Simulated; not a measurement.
# YIr2Si2 (I4/mmm): from the first guess to the electronic structure

What volume does YIr2Si2 (I4/mmm) take, and is it a metal or an insulator at this level? The pressure is brought towards zero step by step, and the electronic structure follows.

The COD entry's cell or inner coordinates are ideal or old and differ from later refinements, so a difference from it is no clean test against experiment.

Program: an electronic-structure code. Level of theory: DFT PBE, scalar-relativistic, plane waves, PAW. These are calculated values, not measurements.

Spin polarisation is switched off on purpose; where the compound carries moments, volume, stiffness and gap are then not the real material's.

## (1) Starting point

The structure is tetragonal, space group I4/mmm (No. 139). The conventional cell has a = 4.050 Å, b = 4.050 Å, c = 9.905 Å, α = 90.00°, β = 90.00°, γ = 90.00°. Y (site symmetry 4/mmm) is surrounded by 8 Si at 3.12 Å and 8 Ir at 3.20 Å. Si (site symmetry 4mm) has 4 Ir at 2.37 Å and 1 Si at 2.48 Å and 4 Y at 3.12 Å as nearest neighbours. Ir (site symmetry -4m2) has 4 Si at 2.37 Å as nearest neighbours.

As a file:

```xyz
5
Lattice="-2.0250 2.0250 4.9525 2.0250 -2.0250 4.9525 2.0250 2.0250 -4.9525" Properties=species:S:1:pos:R:3 pbc="T T T"
Y     0.0000    0.0000    0.0000
Si    0.0000    0.0000    3.7144
Si    0.0000    0.0000    6.1906
Ir    0.0000    2.0250    2.4762
Ir    2.0250    0.0000    2.4762
```

## (2) Full relaxation

input.yaml reads:

```yaml
crystal:
  lattice:
    - [-2.025, 2.025, 4.9525]
    - [2.025, -2.025, 4.9525]
    - [2.025, 2.025, -4.9525]
  atoms:
    - { symbol: "Y", position: [0.0, 0.0, 0.0] }
    - { symbol: Si, position: [0.375, 0.375, 0.0] }
    - { symbol: Si, position: [0.625, 0.625, 0.0] }
    - { symbol: Ir, position: [0.75, 0.25, 0.5] }
    - { symbol: Ir, position: [0.25, 0.75, 0.5] }
basis:
  ecutwfc: 420
  ecutrho_ratio: 4
kpoints:
  mp_grid: { grid: [14, 14, 14] }
hamiltonian:
  xc: pbe
scf:
  occupations: { method: gaussian, width: 0.05 }
output:
  forces: true
  stress: true
  eigenvalues: true
relax:
  f_tol: 0.01
  max_steps: 60
  cell: { stress_tol: 0.04 }
```

Run with:

```sh
$ dft run input.yaml --threads 1 --pin off --max-ram 2560MiB --backend cpu --events-out ev --progress --plain --runs-dir out
```

The runs that follow: A single point with the electronic structure.

Before running it: what results should come out? Wanted: space group; conventional cell; volume; pressure; gap; states at the Fermi level; Bader charges.

**Answer**, as computed:

```
                 quantity                                                                      value
              space group                                                           I4/mmm (No. 139)
        conventional cell  a = 4.079 Å, b = 4.079 Å, c = 9.984 Å, α = 90.00°, β = 90.00°, γ = 90.00°
                   volume                                                             16.612 Å³/atom
                 pressure                                                                   0.00 GPa
                      gap                                                               none (metal)
states at the Fermi level    about 1.6 (mean within 0.5 eV; 2.2 at the level itself) per eV per cell
            Bader charges                                              Y +1.71; Si +0.61; Ir -1.46 e
```

**Reading.** Over the one relaxation shown the cell moved from 16.25 to 16.61 Å³/atom, a change of +2.2 %, where the pressure is zero within 0.01 GPa. There is no gap at this level of theory; the largest share of the states at the Fermi level is Ir 5d (37 % of the projected weight, then Y 4d with 33 %). The Bader partition leaves Y most positive, at +1.71 e. Measured lattice constant a of YIr2Si2: 4.0483 Å (300 K; powder; “Superconductivity in the YIr2Si2 and LaIr2Si2 Polymorphs”, 2012, arxiv:1205.6667). This calculation gives 4.079 Å (+0.8 %). The calculation is for 0 K without zero-point motion. Spin–orbit coupling is left out, though the cell holds Ir; in elements this heavy it can shift levels and gaps by tenths of an eV.

**Sources of the measured values.**

“Superconductivity in the YIr2Si2 and LaIr2Si2 Polymorphs”, 2012, arxiv:1205.6667 reports, for a powder of YIr2Si2 at 300 K: lattice constant a 4.0483 ± 0.0002 Å.

Run times: of two timed runs behind this (inputs of 5 atoms), the shorter needed 3.9 min of wall time and the longer 4.4 min, on one thread of Arm Neoverse V1. The hosts were shared with other jobs. The program was a development build.
